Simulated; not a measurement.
**GaH2(NCS) (CH₂GaNS): single points with varied inputs**

How do the results and run time of GaH2(NCS) (CH₂GaNS) respond when the settings are drawn wide?

The runs use an electronic-structure code, Gaussian basis; the settings change from run to run.

## Step 1: The molecule

An earlier PBE0-D4/def2-SVP relaxation fixed the geometry.

6 atoms, charge 0, spin multiplicity 1.

Atoms are counted from 1 here; the program's logs count them from 0.

Bond lengths: Ga1–H2 1.555 Å, Ga1–H3 1.555 Å, Ga1–N4 1.841 Å, N4–C5 1.195 Å, C5–S6 1.579 Å. Angles: H2–Ga1–H3 130.6°, H2–Ga1–N4 114.7°, H3–Ga1–N4 114.7°, Ga1–N4–C5 179.7°, N4–C5–S6 180.0°.

Coordinates:

```xyz
6

Ga    0.68150    1.18293    0.00024
H     2.22885    1.03805    0.04203
H    -0.21403    2.45311   -0.03922
N    -0.24063   -0.41014   -0.00303
C    -0.83505   -1.44685   -0.00150
S    -1.62064   -2.81709    0.00147
```

## Step 2: r2SCAN0/6-31G*

Set apart from the defaults: charge +1, multiplicity 2, coordinates scaled by 0.92, high accuracy, the search for lower states set to light.

The input, in.yaml:

```yaml
crystal:
  periodic: [false, false, false]
  atoms:
    - {symbol: Ga, position_ang: [0.626982, 1.088295, 0.000218]}
    - {symbol: H, position_ang: [2.050542, 0.955005, 0.038665]}
    - {symbol: H, position_ang: [-0.196906, 2.256862, -0.036085]}
    - {symbol: N, position_ang: [-0.221381, -0.377332, -0.002784]}
    - {symbol: C, position_ang: [-0.768246, -1.331101, -0.001375]}
    - {symbol: S, position_ang: [-1.490991, -2.591719, 0.001351]}
basis:
  gaussian: {orbitals: "6-31G*"}
total_charge: 1
magnetization: {spin_polarized: true, initial_magnetization: 1}
hamiltonian: {xc: {name: r2SCAN0}}
accuracy: high
scf: {lower_state_search: light}
```

Run with:

```console
> dft run in.yaml --threads 4 --pin off --events-out ev --progress --plain --max-ram 3916MiB
```

What it wrote:

```text
Functional definition: r2SCAN0
  name "r2SCAN0"
  cite "Bursch, Neugebauer, Ehlert & Grimme, J. Chem. Phys. 156, 134105 (2022) doi:10.1063/5.0086040"
  cite "Furness, Kaplan, Ning, Perdew & Sun, J. Phys. Chem. Lett. 11, 8208 (2020) doi:10.1021/acs.jpclett.0c02405"
  cite "Furness, Kaplan, Ning, Perdew & Sun, J. Phys. Chem. Lett. 11, 9248 (2020) doi:10.1021/acs.jpclett.0c03077"
  parent r2scan
  parameter a = 0.25
  parameter k0 = 0.174
  parameter k1 = 0.065
  parameter a1 = 4.9479
  exchange = (1 - a)*r2scan_x(k0 = k0, k1 = k1, a1 = a1) + a*exact_x
  correlation = r2scan_c
1655 factors; integrals over basis functions are off by at most 1.2e-8 eV
mean field evaluation 1: about -65731.5142 eV, gradient 6.2e1 eV
mean field evaluation 2: about -65653.4778 eV, gradient 1.2e2 eV
mean field evaluation 4: about -65749.6683 eV, gradient 7.0e0 eV
mean field evaluation 8: about -65750.0699 eV, gradient 5.8e-1 eV
mean field evaluation 16: about -65750.1849 eV, gradient 1.5e-3 eV
mean field evaluation 32: about -65750.1849 eV, gradient 2.2e-7 eV
mean field -65750.18492685 eV, -2416.2747289857 hartree, gradient 4.0e-8 eV, S^2 0.774289; 2 other end points of the search recorded, 0 dependent functions left out
reference -65750.18492989 eV, -2416.2747290973 hartree; 31, 30 occupied and 57, 58 virtual orbitals, 1655 factors
Total energy: -65750.18492989 eV, -2416.2747290973 hartree
```

Run time: 7.5 s. Hardware: 4 threads of Intel Xeon Platinum 8488C, shared host; peak memory 0.59 GiB.

⟨S²⟩ 0.774.

## Step 3: r2SCAN50/6-31G*

Set apart from the defaults: multiplicity 3, atoms shaken by 0.15 Å.

The input, in.yaml:

```yaml
crystal:
  periodic: [false, false, false]
  atoms:
    - {symbol: Ga, position_ang: [0.655924, 1.521954, 0.146860]}
    - {symbol: H, position_ang: [2.287121, 0.759988, 0.012616]}
    - {symbol: H, position_ang: [-0.433894, 2.671522, 0.047571]}
    - {symbol: N, position_ang: [-0.273653, -0.447248, -0.018496]}
    - {symbol: C, position_ang: [-0.525748, -1.468621, 0.105430]}
    - {symbol: S, position_ang: [-1.737997, -2.716579, 0.005706]}
basis:
  gaussian: {orbitals: "6-31G*"}
magnetization: {spin_polarized: true, initial_magnetization: 2}
hamiltonian: {xc: {name: r2SCAN50}}
scf: {omitted_lower_state_checks: [starts]}
output: {forces: true}
```

Same command.

What it wrote:

```text
Functional definition: r2SCAN50
  name "r2SCAN50"
  cite "Bursch, Neugebauer, Ehlert & Grimme, J. Chem. Phys. 156, 134105 (2022) doi:10.1063/5.0086040"
  cite "Furness, Kaplan, Ning, Perdew & Sun, J. Phys. Chem. Lett. 11, 8208 (2020) doi:10.1021/acs.jpclett.0c02405"
  cite "Furness, Kaplan, Ning, Perdew & Sun, J. Phys. Chem. Lett. 11, 9248 (2020) doi:10.1021/acs.jpclett.0c03077"
  parent r2scan
  parameter a = 0.5
  parameter k0 = 0.174
  parameter k1 = 0.065
  parameter a1 = 4.9479
  exchange = (1 - a)*r2scan_x(k0 = k0, k1 = k1, a1 = a1) + a*exact_x
  correlation = r2scan_c
these checks for a lower state are left out or cut short: starts
823 factors; integrals over basis functions are off by at most 5.5e-4 eV
mean field evaluation 1: about -65748.4671 eV, gradient 3.2e1 eV
mean field evaluation 2: about -65741.3586 eV, gradient 4.9e1 eV
mean field evaluation 4: about -65753.8586 eV, gradient 2.4e0 eV
mean field evaluation 8: about -65754.4101 eV, gradient 1.1e0 eV
mean field evaluation 16: about -65754.4411 eV, gradient 2.8e-2 eV
mean field evaluation 32: about -65754.4412 eV, gradient 9.0e-4 eV
mean field -65754.44116625 eV, -2416.4311428987 hartree, gradient 7.5e-7 eV, S^2 2.020495; 0 other end points of the search recorded, 0 dependent functions left out
the calculation of the forces begins
reference -65754.44117796 eV, -2416.4311433292 hartree; 32, 30 occupied and 56, 58 virtual orbitals, 823 factors
Total energy: -65754.44117796 eV, -2416.4311433292 hartree
Atom 0 at     0.655924     1.521954     0.146860 Å, force     1.560627    -1.243099     0.744101 eV/Å
Atom 1 at     2.287121     0.759988     0.012616 Å, force    -2.153110     1.292631    -0.245963 eV/Å
Atom 2 at    -0.433894     2.671522     0.047571 Å, force     0.564125    -0.609740    -0.464927 eV/Å
Atom 3 at    -0.273653    -0.447248    -0.018496 Å, force     5.155519    16.503366    -1.663120 eV/Å
Atom 4 at    -0.525748    -1.468621     0.105430 Å, force    -6.843790   -16.721674     1.379393 eV/Å
Atom 5 at    -1.737997    -2.716579     0.005706 Å, force     1.716628     0.778516     0.250516 eV/Å
Dipole moment:    -0.556741    -0.898046    -0.089699 e Å
Checks for a lower state left out: starts
```

Run time: 6.5 s. Hardware: 4 threads of Intel Xeon Platinum 8488C, shared host.

Largest force 18.121 eV/Å, dipole 5.09 D, ⟨S²⟩ 2.020.

## Step 4: SPW92/pcseg-2

Options: coordinates scaled by 1.25, density fitting with cc-pVTZ-jkfit.

The input, in.yaml:

```yaml
crystal:
  periodic: [false, false, false]
  atoms:
    - {symbol: Ga, position_ang: [0.851877, 1.478661, 0.000297]}
    - {symbol: H, position_ang: [2.786063, 1.297561, 0.052534]}
    - {symbol: H, position_ang: [-0.267535, 3.066389, -0.049029]}
    - {symbol: N, position_ang: [-0.300789, -0.512680, -0.003782]}
    - {symbol: C, position_ang: [-1.043813, -1.808561, -0.001868]}
    - {symbol: S, position_ang: [-2.025803, -3.521357, 0.001836]}
basis:
  gaussian: {orbitals: pcseg-2, fitting: {mean_field: cc-pVTZ-jkfit}}
hamiltonian: {xc: {name: SPW92}}
```

Same command.

What it wrote:

```text
Functional definition: SPW92
  name "SPW92"
  cite "Dirac, Proc. Camb. Phil. Soc. 26, 376 (1930) doi:10.1017/S0305004100016108"
  cite "Slater, Phys. Rev. 81, 385 (1951) doi:10.1103/PhysRev.81.385"
  cite "Perdew & Wang, Phys. Rev. B 45, 13244 (1992) doi:10.1103/PhysRevB.45.13244"
  exchange = slater_x
  correlation = pw_c
546 factors; integrals over basis functions are off by at most 9.2e-1 eV
mean field evaluation 1: about -65615.7877 eV, gradient 7.5e1 eV
mean field evaluation 2: about -65426.0466 eV, gradient 1.9e2 eV
mean field evaluation 4: about -65622.0447 eV, gradient 4.7e1 eV
mean field evaluation 8: about -65622.0469 eV, gradient 4.7e1 eV
mean field evaluation 16: about -65609.8165 eV, gradient 4.3e1 eV
mean field -65627.87207048 eV, -2411.7798144207 hartree, gradient 9.2e-6 eV, S^2 0.000000; 1 other end points of the search recorded, 0 dependent functions left out
reference -65627.87212148 eV, -2411.7798162949 hartree; 31, 31 occupied and 134, 134 virtual orbitals, 546 factors
Total energy: -65627.87212148 eV, -2411.7798162949 hartree
```

Run time: 0.9 s. Hardware: 4 threads of Intel Xeon Platinum 8488C, shared host.

## Step 5: HSE06/def2-mTZVPP

Options: finite nuclei, D3(BJ) with three-body dispersion.

The input, in.yaml:

```yaml
crystal:
  periodic: [false, false, false]
  atoms:
    - {symbol: Ga, position_ang: [0.681502, 1.182929, 0.000237]}
    - {symbol: H, position_ang: [2.228850, 1.038048, 0.042027]}
    - {symbol: H, position_ang: [-0.214028, 2.453111, -0.039223]}
    - {symbol: N, position_ang: [-0.240632, -0.410144, -0.003026]}
    - {symbol: C, position_ang: [-0.835050, -1.446849, -0.001495]}
    - {symbol: S, position_ang: [-1.620642, -2.817086, 0.001469]}
basis:
  gaussian: {orbitals: def2-mTZVPP, nuclear_model: gaussian}
hamiltonian: {xc: {name: HSE06}, dispersion: d3bjatm}
scf: {omitted_lower_state_checks: [starts]}
output: {forces: true}
```

Same command.

What it wrote:

```text
Functional definition: HSE06
  name "HSE06"
  cite "Heyd, Scuseria & Ernzerhof, J. Chem. Phys. 118, 8207 (2003) doi:10.1063/1.1564060"
  cite "Krukau, Vydrov, Izmaylov & Scuseria, J. Chem. Phys. 125, 224106 (2006) doi:10.1063/1.2404663"
  cite "Heyd & Scuseria, J. Chem. Phys. 120, 7274 (2004) doi:10.1063/1.1668634"
  cite "Ernzerhof & Perdew, J. Chem. Phys. 109, 3313 (1998) doi:10.1063/1.476928"
  cite "Perdew, Burke & Ernzerhof, Phys. Rev. Lett. 77, 3865 (1996) doi:10.1103/PhysRevLett.77.3865"
  parent pbe
  parameter a = 0.25
  parameter omega = 0.11/bohr
  # The whole range is PBE's own exchange, as in plane waves. The composition of these papers is wPBEh.
  exchange = pbe_x - a*pbe_x_sr(omega) + a*exact_x_sr(omega)
  correlation = pbe_c
these checks for a lower state are left out or cut short: starts
1057 factors; integrals over basis functions are off by at most 1.9e-3 eV
79 factors; integrals over basis functions are off by at most 9.4e-7 eV
mean field evaluation 1: about -65751.4145 eV, gradient 6.5e1 eV
mean field evaluation 2: about -65716.5430 eV, gradient 1.3e2 eV
mean field evaluation 4: about -65759.1227 eV, gradient 1.7e1 eV
mean field evaluation 8: about -65759.7423 eV, gradient 1.2e0 eV
mean field evaluation 16: about -65759.7458 eV, gradient 8.3e-5 eV
mean field -65759.74577009 eV, -2416.6260834941 hartree, gradient 5.6e-6 eV, S^2 0.000000; 0 other end points of the search recorded, 0 dependent functions left out
the calculation of the forces begins
reference -65759.74581127 eV, -2416.6260850075 hartree; 31, 31 occupied and 85, 85 virtual orbitals, 1057 factors
Total energy: -65759.83721958 eV, -2416.6294442009 hartree
Atom 0 at     0.681502     1.182929     0.000237 Å, force     0.078278     0.133079     0.000698 eV/Å
Atom 1 at     2.228850     1.038048     0.042027 Å, force    -0.047970    -0.009583    -0.001372 eV/Å
Atom 2 at    -0.214028     2.453111    -0.039223 Å, force     0.014893    -0.047057     0.000731 eV/Å
Atom 3 at    -0.240632    -0.410144    -0.003026 Å, force    -0.426088    -0.737900    -0.001340 eV/Å
Atom 4 at    -0.835050    -1.446849    -0.001495 Å, force     0.444987     0.771217     0.003113 eV/Å
Atom 5 at    -1.620642    -2.817086     0.001469 Å, force    -0.064100    -0.109756    -0.001829 eV/Å
Dipole moment:     0.348063     0.603587     0.000331 e Å
Checks for a lower state left out: starts
```

Run time: 1.8 s. Hardware: 4 threads of Intel Xeon Platinum 8488C, shared host.

Largest force 0.890 eV/Å, dipole 3.35 D.

## Step 6: All runs side by side

| level | charge | multiplicity | geometry | functions | energy (eV) | time |
| --- | --- | --- | --- | --- | --- | --- |
| r2SCAN0/6-31G* | 1 | 2 | scaled | 88 | -65750.185 | 7.5 s |
| r2SCAN50/6-31G* | 0 | 3 | shaken | 88 | -65754.441 | 6.5 s |
| SPW92/pcseg-2 | 0 | 1 | scaled | 165 | -65627.872 | 0.9 s |
| HSE06/def2-mTZVPP | 0 | 1 | relaxed | 116 | -65759.837 | 1.8 s |

## Step 7: Summary of results

| quantity | value |
| --- | --- |
| runs | 4 |
| quickest | SPW92/pcseg-2, 0.9 s |
| slowest | r2SCAN0/6-31G*, 7.5 s |

The runs differ in state or geometry as well as level, so their energies can't be set against each other. Run time spans a factor of 8, from SPW92/pcseg-2 to r2SCAN0/6-31G*. The jobs differ in tasks and options as well as level. At the PBE0-D4/def2-SVP geometry and in the same state, the sound runs without point charges leave forces up to 0.89 eV/Å (HSE06/def2-mTZVPP).
